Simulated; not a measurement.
# TaRh3: under pressure, part 3 of 4

Aim: for TaRh3, follow cell and modes under pressure.

DFT PBEsol, scalar-relativistic, plane waves, PAW. Earlier steps stand in the parts before.

**5. Relaxing at 10 GPa**

What is minimised here is the enthalpy; the energy can go up as the cell is squeezed.

input.yaml

```yaml
crystal:
  lattice:
    - [3.8347673543, 0.0, 0.0]
    - [0.0, 3.8347673543, 0.0]
    - [0.0, 0.0, 3.8347673543]
  atoms:
    - { symbol: Ta, position: [0.0, 0.0, 0.0] }
    - { symbol: Rh, position: [0.0, 0.5, 0.5] }
    - { symbol: Rh, position: [0.5, 0.0, 0.5] }
    - { symbol: Rh, position: [0.5, 0.5, 0.0] }
basis:
  ecutwfc: 420
kpoints:
  mp_grid: { grid: [12, 12, 12] }
hamiltonian:
  xc: pbesol
scf:
  occupations: { method: fermi_dirac, width: 0.15 }
output:
  forces: true
  stress: true
  eigenvalues: true
relax:
  adjacent_minimum: "off"
  f_tol: 0.001
  max_steps: 60
  cell: { stress_tol: 0.02, p_target: 10.0 }
```

On the command line:

```
$ dft run input.yaml --threads 1 --pin off --max-ram 3072MiB --backend cpu --events-out ev --progress --plain --runs-dir out
```

What it wrote:

```text
Warning: RAYON_NUM_THREADS=1 ignored (pool sized by the plan → 1); use --threads N
band count auto-derived: 40 (N_el = 64.0; filled up to band 32; 39 by the electrons, moments and atoms)
Engine: dft, aarch64-unknown-linux-gnu
Pseudopotentials: kind: paw
Pseudopotential: Ta, paw, valence charge 13, recommended cutoff 420 eV (normal), Ta.paw
Pseudopotential: Rh, paw, valence charge 17, recommended cutoff 420 eV (normal), Rh.paw
Functional definition: PBEsol
  exchange = pbesol_x
  correlation = pbesol_c
Crystal: 4 atoms, lattice volume = 56.392 Å³
Basis set: ecut = 420 eV, 1141 PW (Γ), exchange–correlation on 54×54×54 points (8 copies of the dense FFT grid, shifted against one another)
Bands: 40, of which v1, the nominal top of the filled ones, is band 32 counted from 1 (31 counted from 0)
Symmetry: 48 space group operations
Space group: Pm-3m (ITA 221), of the structure as read, at distance tolerance 3.8e-5 Å
k-points: 84 of 1728
Non-local potential: Ta, projectors of the file, l = 0: 3, l = 1: 2, l = 2: 2, l = 3: 1
Non-local potential: Rh, projectors of the file, l = 0: 3, l = 1: 2, l = 2: 2, l = 3: 1
PAW form: soft (Blöchl's): semilocal exchange-correlation on the pseudo side does not see the compensation charge
PAW frozen core: Ta, regenerated for the run's functional, and the local potential with it (the file was generated under x = pbe(κ = 0.804, μ = 0.2195149727645171), c = pbe(β = 0.06672455060314922))
PAW frozen core: Rh, regenerated for the run's functional, and the local potential with it (the file was generated under x = pbe(κ = 0.804, μ = 0.2195149727645171), c = pbe(β = 0.06672455060314922))
PAW one-centre angular grid: Ta, 590 points (default); XC on 64 Gauss nodes
PAW one-centre angular grid: Rh, 590 points (default); XC on 64 Gauss nodes
Initial density: superposition of atomic densities (neutral atoms: chi_scale 0, normalization atom), corrected by the library's trained network
Initial wavefunctions: pseudopotential atomic-orbital guess
Functional: x = pbesol(κ = 0.804, μ = 0.12345679012345678), c = pbesol(β = 0.046)
SCF iter   1: F=—  HF=-28825.323651 eV  |F-HF|=—  |Δ(HF+E_count)|=         —  Δρ=1.01e-2  dr2=7.31e-2  ethr=1.77e-3  ⟨swp⟩=5.5  Hψ=11734  notcnv=0
preconditioner: auto → Kerker (q_TF=auto, 2.786 Å⁻¹)  [metal: Δε(μ)=0.011 eV  Ē_g=6.470 eV  σ=0.150 eV  W_gap=0.02  n_scr=18 (ndim 8)  ℏωp=28.0 eV  f_vac=0.000  D(μ)=2.18/eV (n_scr^D=18)]
SCF iter   2: F=—  HF=-28825.316299 eV  |F-HF|=—  |Δ(HF+E_count)|=   7.35e-3  Δρ=4.41e-3  dr2=1.56e-2  ethr=1.14e-4  ⟨swp⟩=1.0  Hψ=4032  notcnv=0
SCF iter   3: F=—  HF=-28825.313982 eV  |F-HF|=—  |Δ(HF+E_count)|=   2.32e-3  Δρ=7.25e-4  dr2=3.82e-4  ethr=2.44e-5  ⟨swp⟩=2.1  Hψ=4201  notcnv=0
SCF iter   4: F=—  HF=-28825.313927 eV  |F-HF|=—  |Δ(HF+E_count)|=   5.50e-5  Δρ=1.23e-4  dr2=2.01e-5  ethr=5.97e-7  ⟨swp⟩=2.0  Hψ=5035  notcnv=0
SCF iter   5: F=—  HF=-28825.313937 eV  |F-HF|=—  |Δ(HF+E_count)|=   1.04e-5  Δρ=3.72e-5  dr2=5.23e-7  ethr=3.14e-8  ⟨swp⟩=1.3  Hψ=3501  notcnv=0
SCF iter   6: F=-28825.313937 eV  HF=-28825.313937 eV  |F-HF|=6.14e-9  |Δ(HF+E_count)|=   7.93e-8  Δρ=5.07e-6  dr2=1.37e-8  ethr=1.56e-10  ⟨swp⟩=5.3  Hψ=12224  notcnv=0
SCF 1 converged in 6 iterations: F = -28825.313937 eV  dr2 = 1.37e-8
relax step   1: F+E_penalty+E_count = -28825.31393698 eV  Δ(F+E_penalty+E_count) = +0.000e0 eV  max|allowed force component| = 6.311e-29 eV/Å  Δτ_max = 0.0000 Å  P = +2.998 GPa  Ω = 56.392 Å³  (6 SCF iters, dr2 threshold 1.00e-7 eV, accepted)
Crystal: 4 atoms, lattice volume = 53.377 Å³
Basis set: ecut = 420 eV, 1021 PW (Γ), exchange–correlation on 54×54×54 points (8 copies of the dense FFT grid, shifted against one another)
Initial density: handed on by an earlier stage of this run
Initial wavefunctions: those handed on with the density
iter 1 solved again at ethr=3.27e-4 eV; its pass at ethr=3.10e-3 eV (dr2=2.09e-1 eV) is discarded
SCF iter   1: F=—  HF=-28825.119313 eV  |F-HF|=—  |Δ(HF+E_count)|=         —  Δρ=1.42e-2  dr2=2.09e-1  ethr=3.27e-4  ⟨swp⟩=1.0  Hψ=15865  notcnv=0
preconditioner: auto → Kerker (q_TF=auto, 2.812 Å⁻¹)  [metal: Δε(μ)=0.020 eV  Ē_g=6.880 eV  σ=0.150 eV  W_gap=0.03  n_scr=18 (ndim 8)  ℏωp=28.8 eV  f_vac=0.000  D(μ)=1.96/eV (n_scr^D=18)]
SCF iter   2: F=—  HF=-28825.098961 eV  |F-HF|=—  |Δ(HF+E_count)|=   2.04e-2  Δρ=7.38e-3  dr2=6.39e-2  ethr=3.27e-4  ⟨swp⟩=1.0  Hψ=3360  notcnv=0
SCF iter   3: F=—  HF=-28825.089620 eV  |F-HF|=—  |Δ(HF+E_count)|=   9.34e-3  Δρ=1.24e-3  dr2=1.88e-3  ethr=9.99e-5  ⟨swp⟩=1.1  Hψ=3368  notcnv=0
SCF iter   4: F=—  HF=-28825.089238 eV  |F-HF|=—  |Δ(HF+E_count)|=   3.82e-4  Δρ=2.38e-4  dr2=3.59e-5  ethr=2.93e-6  ⟨swp⟩=2.0  Hψ=4139  notcnv=0
SCF iter   5: F=—  HF=-28825.089233 eV  |F-HF|=—  |Δ(HF+E_count)|=   4.80e-6  Δρ=4.52e-5  dr2=1.04e-6  ethr=5.61e-8  ⟨swp⟩=2.2  Hψ=5025  notcnv=0
SCF iter   6: F=-28825.089233 eV  HF=-28825.089233 eV  |F-HF|=6.46e-8  |Δ(HF+E_count)|=   1.92e-7  Δρ=1.34e-5  dr2=9.80e-8  ethr=6.25e-10  ⟨swp⟩=5.8  Hψ=13295  notcnv=0
SCF 2 converged in 6 iterations: F = -28825.089233 eV  dr2 = 9.80e-8
relax step   2: F+E_penalty+E_count = -28825.08923279 eV  Δ(F+E_penalty+E_count) = +2.247e-1 eV  max|allowed force component| = 1.210e-29 eV/Å  Δτ_max = 0.0000 Å  P = +22.043 GPa  Ω = 53.377 Å³  energy of the carried Pulay correction = +1.861e-3 eV  (6 SCF iters, dr2 threshold 4.00e-7 eV, rejected (line search))
Crystal: 4 atoms, lattice volume = 55.245 Å³
Basis set: ecut = 420 eV, 1045 PW (Γ), exchange–correlation on 54×54×54 points (8 copies of the dense FFT grid, shifted against one another)
iter 1 solved again at ethr=1.32e-4 eV; its pass at ethr=3.10e-3 eV (dr2=8.44e-2 eV) is discarded
SCF iter   1: F=—  HF=-28825.282928 eV  |F-HF|=—  |Δ(HF+E_count)|=         —  Δρ=9.05e-3  dr2=9.01e-2  ethr=1.32e-4  ⟨swp⟩=1.0  Hψ=14054  notcnv=0
preconditioner: auto → Kerker (q_TF=auto, 2.796 Å⁻¹)  [metal: Δε(μ)=0.009 eV  Ē_g=6.703 eV  σ=0.150 eV  W_gap=0.01  n_scr=18 (ndim 8)  ℏωp=28.3 eV  f_vac=0.000  D(μ)=2.16/eV (n_scr^D=18)]
SCF iter   2: F=—  HF=-28825.274159 eV  |F-HF|=—  |Δ(HF+E_count)|=   8.77e-3  Δρ=4.71e-3  dr2=2.76e-2  ethr=1.32e-4  ⟨swp⟩=1.0  Hψ=3360  notcnv=0
SCF iter   3: F=—  HF=-28825.270191 eV  |F-HF|=—  |Δ(HF+E_count)|=   3.97e-3  Δρ=7.41e-4  dr2=6.61e-4  ethr=4.31e-5  ⟨swp⟩=1.1  Hψ=3370  notcnv=0
SCF iter   4: F=—  HF=-28825.270073 eV  |F-HF|=—  |Δ(HF+E_count)|=   1.18e-4  Δρ=1.38e-4  dr2=1.15e-5  ethr=1.03e-6  ⟨swp⟩=2.1  Hψ=4537  notcnv=0
SCF iter   5: F=—  HF=-28825.270081 eV  |F-HF|=—  |Δ(HF+E_count)|=   8.22e-6  Δρ=2.87e-5  dr2=5.37e-7  ethr=1.80e-8  ⟨swp⟩=2.4  Hψ=5576  notcnv=0
SCF iter   6: F=—  HF=-28825.270081 eV  |F-HF|=—  |Δ(HF+E_count)|=   8.41e-7  Δρ=9.39e-6  dr2=5.27e-8  ethr=8.39e-10  ⟨swp⟩=2.4  Hψ=5719  notcnv=0
SCF iter   7: F=—  HF=-28825.270081 eV  |F-HF|=—  |Δ(HF+E_count)|=   9.63e-9  Δρ=1.53e-6  dr2=1.76e-9  ethr=8.23e-11  ⟨swp⟩=2.0  Hψ=4472  notcnv=0
SCF iter   8: F=—  HF=-28825.270081 eV  |F-HF|=—  |Δ(HF+E_count)|=  5.09e-10  Δρ=3.32e-7  dr2=7.02e-11  ethr=2.75e-12  ⟨swp⟩=2.0  Hψ=4583  notcnv=0
SCF iter   9: F=-28825.270081 eV  HF=-28825.270081 eV  |F-HF|=3.64e-12  |Δ(HF+E_count)|=  2.91e-11  Δρ=8.80e-8  dr2=2.15e-12  ethr=1.00e-12  ⟨swp⟩=5.8  Hψ=13583  notcnv=0
SCF 3 converged in 9 iterations: F = -28825.270081 eV  dr2 = 2.15e-12
relax step   3: F+E_penalty+E_count = -28825.27008058 eV  Δ(F+E_penalty+E_count) = +4.386e-2 eV  max|allowed force component| = 1.062e-28 eV/Å  Δτ_max = 0.0000 Å  P = +9.571 GPa  Ω = 55.245 Å³  energy of the carried Pulay correction = +6.962e-4 eV  (9 SCF iters, accepted)
Crystal: 4 atoms, lattice volume = 55.171 Å³
iter 1 solved again at ethr=2.05e-7 eV; its pass at ethr=3.10e-3 eV (dr2=1.31e-4 eV) is discarded
SCF iter   1: F=—  HF=-28825.265667 eV  |F-HF|=—  |Δ(HF+E_count)|=         —  Δρ=3.50e-4  dr2=1.33e-4  ethr=2.05e-7  ⟨swp⟩=2.3  Hψ=13488  notcnv=0
preconditioner: auto → Kerker (q_TF=auto, 2.797 Å⁻¹)  [metal: Δε(μ)=0.005 eV  Ē_g=6.671 eV  σ=0.150 eV  W_gap=0.01  n_scr=18 (ndim 8)  ℏωp=28.3 eV  f_vac=0.000  D(μ)=2.12/eV (n_scr^D=18)]
SCF iter   2: F=—  HF=-28825.265657 eV  |F-HF|=—  |Δ(HF+E_count)|=   9.89e-6  Δρ=1.80e-4  dr2=3.99e-5  ethr=2.05e-7  ⟨swp⟩=1.0  Hψ=3360  notcnv=0
SCF iter   3: F=—  HF=-28825.265651 eV  |F-HF|=—  |Δ(HF+E_count)|=   5.75e-6  Δρ=2.93e-5  dr2=1.12e-6  ethr=6.23e-8  ⟨swp⟩=1.1  Hψ=3368  notcnv=0
iter 4 did not close the SCF: its close was put off for the readings that it lacked (scf_convergence_deferred on its scf_iter line)
SCF iter   4: F=-28825.265651 eV  HF=-28825.265651 eV  |F-HF|=1.44e-8  |Δ(HF+E_count)|=   2.23e-7  Δρ=5.78e-6  dr2=2.35e-8  ethr=1.75e-9  ⟨swp⟩=1.9  Hψ=3917  notcnv=0
iter 5 did not close the SCF: its close was put off for the readings that it lacked (scf_convergence_deferred on its scf_iter line)
SCF iter   5: F=-28825.265651 eV  HF=-28825.265651 eV  |F-HF|=2.55e-10  |Δ(HF+E_count)|=  8.99e-10  Δρ=1.08e-6  dr2=4.93e-10  ethr=3.68e-11  ⟨swp⟩=2.0  Hψ=4742  notcnv=0
SCF iter   6: F=-28825.265651 eV  HF=-28825.265651 eV  |F-HF|=1.82e-11  |Δ(HF+E_count)|=  1.16e-10  Δρ=3.00e-7  dr2=5.26e-11  ethr=1.00e-12  ⟨swp⟩=1.0  Hψ=9522  notcnv=0
SCF 4 converged in 6 iterations: F = -28825.265651 eV  dr2 = 5.26e-11
relax step   4: F+E_penalty+E_count = -28825.26565072 eV  Δ(F+E_penalty+E_count) = +4.430e-3 eV  max|allowed force component| = 1.114e-29 eV/Å  Δτ_max = 0.0000 Å  P = +10.017 GPa  Ω = 55.171 Å³  energy of the carried Pulay correction = +7.411e-4 eV  (6 SCF iters, dr2 threshold 4.00e-7 eV, accepted)
Initial wavefunctions: pseudopotential atomic-orbital guess (no wavefunctions were taken with the density)
iter 1 solved again at ethr=1.22e-7 eV; its pass at ethr=3.10e-3 eV (dr2=7.83e-5 eV) is discarded
SCF iter   1: F=—  HF=-28825.264929 eV  |F-HF|=—  |Δ(HF+E_count)|=         —  Δρ=4.46e-5  dr2=1.46e-7  ethr=1.22e-7  ⟨swp⟩=3.2  Hψ=19330  notcnv=0
preconditioner: auto → Kerker (q_TF=auto, 2.797 Å⁻¹)  [metal: Δε(μ)=0.005 eV  Ē_g=6.673 eV  σ=0.150 eV  W_gap=0.01  n_scr=18 (ndim 8)  ℏωp=28.3 eV  f_vac=0.000  D(μ)=2.12/eV (n_scr^D=18)]
SCF iter   2: F=—  HF=-28825.264931 eV  |F-HF|=—  |Δ(HF+E_count)|=   2.14e-6  Δρ=2.33e-5  dr2=3.57e-8  ethr=2.28e-10  ⟨swp⟩=2.2  Hψ=6041  notcnv=0
SCF iter   3: F=—  HF=-28825.264931 eV  |F-HF|=—  |Δ(HF+E_count)|=   2.54e-8  Δρ=1.69e-6  dr2=3.16e-10  ethr=5.59e-11  ⟨swp⟩=2.1  Hψ=5888  notcnv=0
SCF iter   4: F=—  HF=-28825.264931 eV  |F-HF|=—  |Δ(HF+E_count)|=  3.17e-10  Δρ=2.58e-7  dr2=1.46e-11  ethr=1.00e-12  ⟨swp⟩=1.1  Hψ=3365  notcnv=0
iter 5 did not close the SCF: its close was put off for the readings that it lacked (scf_convergence_deferred on its scf_iter line)
SCF iter   5: F=-28825.264931 eV  HF=-28825.264931 eV  |F-HF|=7.28e-12  |Δ(HF+E_count)|=  3.64e-12  Δρ=5.27e-8  dr2=1.12e-12  ethr=1.00e-12  ⟨swp⟩=1.0  Hψ=3360  notcnv=0
iter 6 did not close the SCF: its close was put off for the readings that it lacked (scf_convergence_deferred on its scf_iter line)
SCF iter   6: F=-28825.264931 eV  HF=-28825.264931 eV  |F-HF|=3.64e-12  |Δ(HF+E_count)|=  7.28e-12  Δρ=1.10e-8  dr2=5.40e-14  ethr=1.00e-12  ⟨swp⟩=1.0  Hψ=3360  notcnv=0
iter 7 did not close the SCF: its close was put off for the readings that it lacked (scf_convergence_deferred on its scf_iter line)
SCF iter   7: F=-28825.264931 eV  HF=-28825.264931 eV  |F-HF|=0.00e0  |Δ(HF+E_count)|=  7.28e-12  Δρ=2.94e-9  dr2=4.25e-15  ethr=1.00e-12  ⟨swp⟩=1.0  Hψ=3360  notcnv=0
iter 8 did not close the SCF: its close was put off for the readings that it lacked (scf_convergence_deferred on its scf_iter line)
SCF iter   8: F=-28825.264931 eV  HF=-28825.264931 eV  |F-HF|=0.00e0  |Δ(HF+E_count)|=    0.00e0  Δρ=9.49e-10  dr2=1.79e-16  ethr=1.00e-12  ⟨swp⟩=1.0  Hψ=3360  notcnv=0
SCF iter   9: F=-28825.264931 eV  HF=-28825.264931 eV  |F-HF|=0.00e0  |Δ(HF+E_count)|=    0.00e0  Δρ=1.89e-10  dr2=2.10e-17  ethr=1.00e-12  ⟨swp⟩=1.9  Hψ=8021  notcnv=0
SCF 5 converged in 9 iterations: F = -28825.264931 eV  dr2 = 2.10e-17
relax step   5: F+E_penalty+E_count = -28825.26493134 eV  Δ(F+E_penalty+E_count) = +7.194e-4 eV  max|allowed force component| = 1.548e-29 eV/Å  Δτ_max = 0.0000 Å  P = +10.015 GPa  Ω = 55.171 Å³  stress off target by 1.46e-2 GPa  SCF on the basis re-selected at this cell (its energy is not comparable with the rows above)  (9 SCF iters)
basis re-selected at this cell: Δ(F+E_penalty+E_count) = +7.194e-4 eV, ΔP = -0.002 GPa vs the last step (what re-selecting the basis moved, of the pressure what is left beyond the Pulay correction that the steps carried, after the strain that the cell walked since its last selection, with what the two solves' SCF thresholds leave and, on support functions, any second-order correction that the steps lacked; it is no measure of the basis error at this ecutwfc). This SCF's stress stands 1.46e-2 GPa from its target on what of the cell is left free (relax.cell.stress_tol is 2.00e-2 GPa) and its largest allowed force component is 1.55e-29 eV/Å (relax.f_tol is 1.00e-3 eV/Å): within both
SCF converged after 9 iterations
Free energy (F): -28825.264931 eV
Harris-Foulkes:  -28825.264931 eV  (|F-HF|=0.00e0)
Internal energy: -28825.101807 eV  (E = F + TS)
E sigma→0 (E₀):  -28825.183369 eV
Entropy (-TS):   -0.163124 eV (-40.781 meV/atom)
Fermi energy:    23.134700 eV
--- Per-component energies (eV) ---
  E_band       = -278.647942
  E_kinetic    = 2094.725357
  E_local      = -5211.463484  (includes V_loc(G=0)·N_el)
  E_nonlocal   = 1084.912579
  E_hartree    = 1863.634592
  E_xc         = -883.440830
  E_vxc        = -1043.858432  (∫ρ·V_xc dr)
  E_paw        = -18844.082962  (= ΣΔE_a)
  E_vpaw       = -930.235730  (= ΣTr[D̂ρ^β])
  E_aug_tail   = 0.002583  (compensation charges beyond the density's cutoff)
  E_ewald      = -8930.431889
  E_core_change = 1.042246  (= ΣΔE_core)
  E_smearing   = -0.163124  (= −TS)
  E_closure    = -0.000000  (closes the sum)
  Σ components = -28825.264931   (vs F -28825.264931, Δ=0.00e0)
--- Forces (eV/Å), atoms counted from 1 ---
  atom   1  Ta    -0.00000000    -0.00000000    -0.00000000
  atom   2  Rh     0.00000000    -0.00000000    -0.00000000
  atom   3  Rh    -0.00000000    -0.00000000    -0.00000000
  atom   4  Rh    -0.00000000     0.00000000     0.00000000
  max |Σ_I F_I| component: 2.22e-29 eV/Å
--- Stress (GPa, compression-positive) ---
       10.014625      -0.000000       0.000000
        0.000000      10.014625       0.000000
        0.000000       0.000000      10.014625
  P = ⅓ Tr σ = 10.0146 GPa (100.146 kbar)
--- Band table (eV; the first three rows and the last of 84) ---
  k-point 0: bands = ["-55.5061", "-55.3920", "-55.3920", "-45.0416", "-23.6380", "-23.6380", "-23.6380", "-23.3633", "-23.3633", "-23.3633", "-23.1140", "-23.1140", "-23.1140", "-11.5385", "-11.5385", "-11.5385", "14.5640", "16.5378", "16.5378", "16.8577", "17.1730", "17.1730", "17.1730", "20.3767", "20.3767", "20.3767", "22.5689", "22.5689", "23.6310", "24.1929", "24.1929", "24.1929", "26.4741", "26.4741", "26.5482", "26.5482", "26.5482", "27.9300", "27.9300", "27.9300"]
  k-point 1: bands = ["-55.5044", "-55.3937", "-55.3919", "-45.0417", "-23.6330", "-23.6330", "-23.6300", "-23.3649", "-23.3649", "-23.3640", "-23.1225", "-23.1175", "-23.1175", "-11.5441", "-11.5399", "-11.5399", "14.6677", "16.6057", "16.6141", "16.9201", "17.2158", "17.2427", "17.2427", "20.3075", "20.4241", "20.4241", "22.4919", "22.5839", "23.5516", "23.8587", "23.8587", "24.1931", "25.8713", "26.3435", "26.3435", "26.3854", "26.7047", "27.9156", "28.3368", "28.3368"]
  k-point 2: bands = ["-55.4993", "-55.3987", "-55.3919", "-45.0418", "-23.6184", "-23.6184", "-23.6067", "-23.3698", "-23.3698", "-23.3658", "-23.1471", "-23.1272", "-23.1272", "-11.5590", "-11.5435", "-11.5435", "14.9707", "16.7949", "16.8354", "17.1028", "17.3426", "17.4501", "17.4501", "20.1092", "20.5607", "20.5607", "22.2720", "22.6224", "23.1044", "23.1044", "23.3167", "24.1939", "24.8896", "25.8546", "25.8546", "26.1512", "26.4980", "27.8784", "29.2473", "29.2473"]
  k-point 83: bands = ["-55.4292", "-55.4292", "-55.4292", "-45.0407", "-23.7252", "-23.6446", "-23.6446", "-23.6446", "-23.1922", "-23.1922", "-23.1922", "-23.0888", "-23.0888", "-11.5619", "-11.5619", "-11.5619", "16.6410", "16.9368", "16.9368", "16.9368", "19.8395", "19.8395", "19.8395", "20.4220", "20.4220", "20.4220", "20.7185", "20.7185", "23.7241", "23.7241", "23.7241", "23.7545", "24.0096", "24.0096", "24.0096", "26.1059", "26.1059", "26.1059", "26.9679", "26.9679"]
--- Relaxed structure (4 steps of the walk, 3 accepted, 1 SCFs on fresh bases) ---
  F+E_penalty+E_count = -28825.26493134 eV   max|allowed force component| = 1.548e-29 eV/Å   (the final SCF, on the basis selected at the relaxed cell)
  cell:  # Å, volume = 55.1714 Å³
    - [3.806898383821214, -1.3140459516392077e-34, 6.419766481290786e-35]
    - [-1.635034275703747e-34, 3.806898383821214, 0.0]
    - [6.419766481290786e-35, 0.0, 3.806898383821214]
  atoms:
    - { symbol: Ta, position: [-7.32742067129714e-47, -1.3976817027230746e-47, 3.211694125406214e-48] }
    - { symbol: Rh, position: [-1.522941331810533e-47, 0.5, 0.5] }
    - { symbol: Rh, position: [0.5, -7.31535701152234e-48, 0.5] }
    - { symbol: Rh, position: [0.5, 0.5, 3.568140887973081e-49] }
```

Wall time 42 s (1 thread of Arm Neoverse V2, shared host); peak memory 0.43 GiB.

The steps of the relaxation:

```csv
step,E - E(step 1) (eV/cell),largest force component (eV/Å),pressure (GPa),volume (Å³)
1,0.0000,0.0000,3.00,56.39
2,0.2247,0.0000,22.04,53.38
3,0.0439,0.0000,9.57,55.24
4,0.0483,0.0000,10.02,55.17
5,0.0490,0.0000,10.01,55.17
```

Step 1 is the start. Step 5 repeats the geometry before it on a plane-wave basis chosen anew for that cell, so its energy need not be comparable with the rows above. Step 2 was tried and not accepted.

«Before» is this run's own start.

|  | before | after | change |
| --- | --- | --- | --- |
| a (Å) | 3.835 | 3.807 | -0.7 % |
| b (Å) | 3.835 | 3.807 | -0.7 % |
| c (Å) | 3.835 | 3.807 | -0.7 % |
| volume (Å³/atom) | 14.10 | 13.79 | -2.2 % |
| shortest distance (Å) | 2.712 | 2.692 | -0.7 % |
| space group (0.01 Å) | Pm-3m | Pm-3m | same |

Forces and stress were held to the start's 48 operations: a distortion of lower symmetry was not tested.

**6. Phonons at Γ at 10 GPa**

input.yaml

```yaml
crystal:
  lattice:
    - [3.8068983838, 0.0, 0.0]
    - [0.0, 3.8068983838, 0.0]
    - [0.0, 0.0, 3.8068983838]
  atoms:
    - { symbol: Ta, position: [0.0, 0.0, 0.0] }
    - { symbol: Rh, position: [0.0, 0.5, 0.5] }
    - { symbol: Rh, position: [0.5, 0.0, 0.5] }
    - { symbol: Rh, position: [0.5, 0.5, 0.0] }
basis:
  ecutwfc: 420
kpoints:
  mp_grid: { grid: [12, 12, 12] }
hamiltonian:
  xc: pbesol
scf:
  occupations: { method: fermi_dirac, width: 0.15 }
output:
  eigenvalues: true
phonons:
  method: dfpt
  eigenvectors: true
```

On the command line:

```
$ dft run input.yaml --threads 1 --pin off --max-ram 3072MiB --backend cpu --events-out ev --progress --plain --runs-dir out
```

What it wrote, cut to the lines that bear on the results:

```text
Warning: RAYON_NUM_THREADS=1 ignored (pool sized by the plan → 1); use --threads N
band count auto-derived: 40 (N_el = 64.0; filled up to band 32; 39 by the electrons, moments and atoms)
zone centre: on kpoints.mp_grid the ground state, and the responses unless they are solved on pairs of k-points, stand on 343 of the mesh's 1728 k-points, reduced under 8 symmetry operations, with k and −k counted as one. Each operation leaves every solved displacement unchanged or reverses it
[...]
  k mesh reduced under 8 symmetry operations, with k and −k counted as one. Each operation leaves every solved displacement unchanged or reverses it
  ASR residual: 1.001e-3 → 0.000e0 eV/Å²; symmetrization residual: 9.883e-6 eV/Å²
  ASR residual per site (eV/Å²): 1.00e-3 6.81e-4 6.81e-4 6.81e-4
  Γ frequencies (cm⁻¹): 0.00 0.00 0.00 143.25 143.25 143.25 193.71 193.71 193.71 245.21 245.21 245.21
  non-analytic LO–TO correction: not included (Born effective charges unavailable; polar crystals: no LO–TO splitting at Γ)
```

Run time: 4.2 min. Hardware: 1 thread of Arm Neoverse V2, shared host; peak memory 2.1 GiB.

Optical levels at the zone centre, without the three acoustic modes (i: imaginary):

| cm⁻¹ | modes |
| --- | --- |
| 143 | 3 |
| 194 | 3 |
| 245 | 3 |

[end of part 3 of 4]
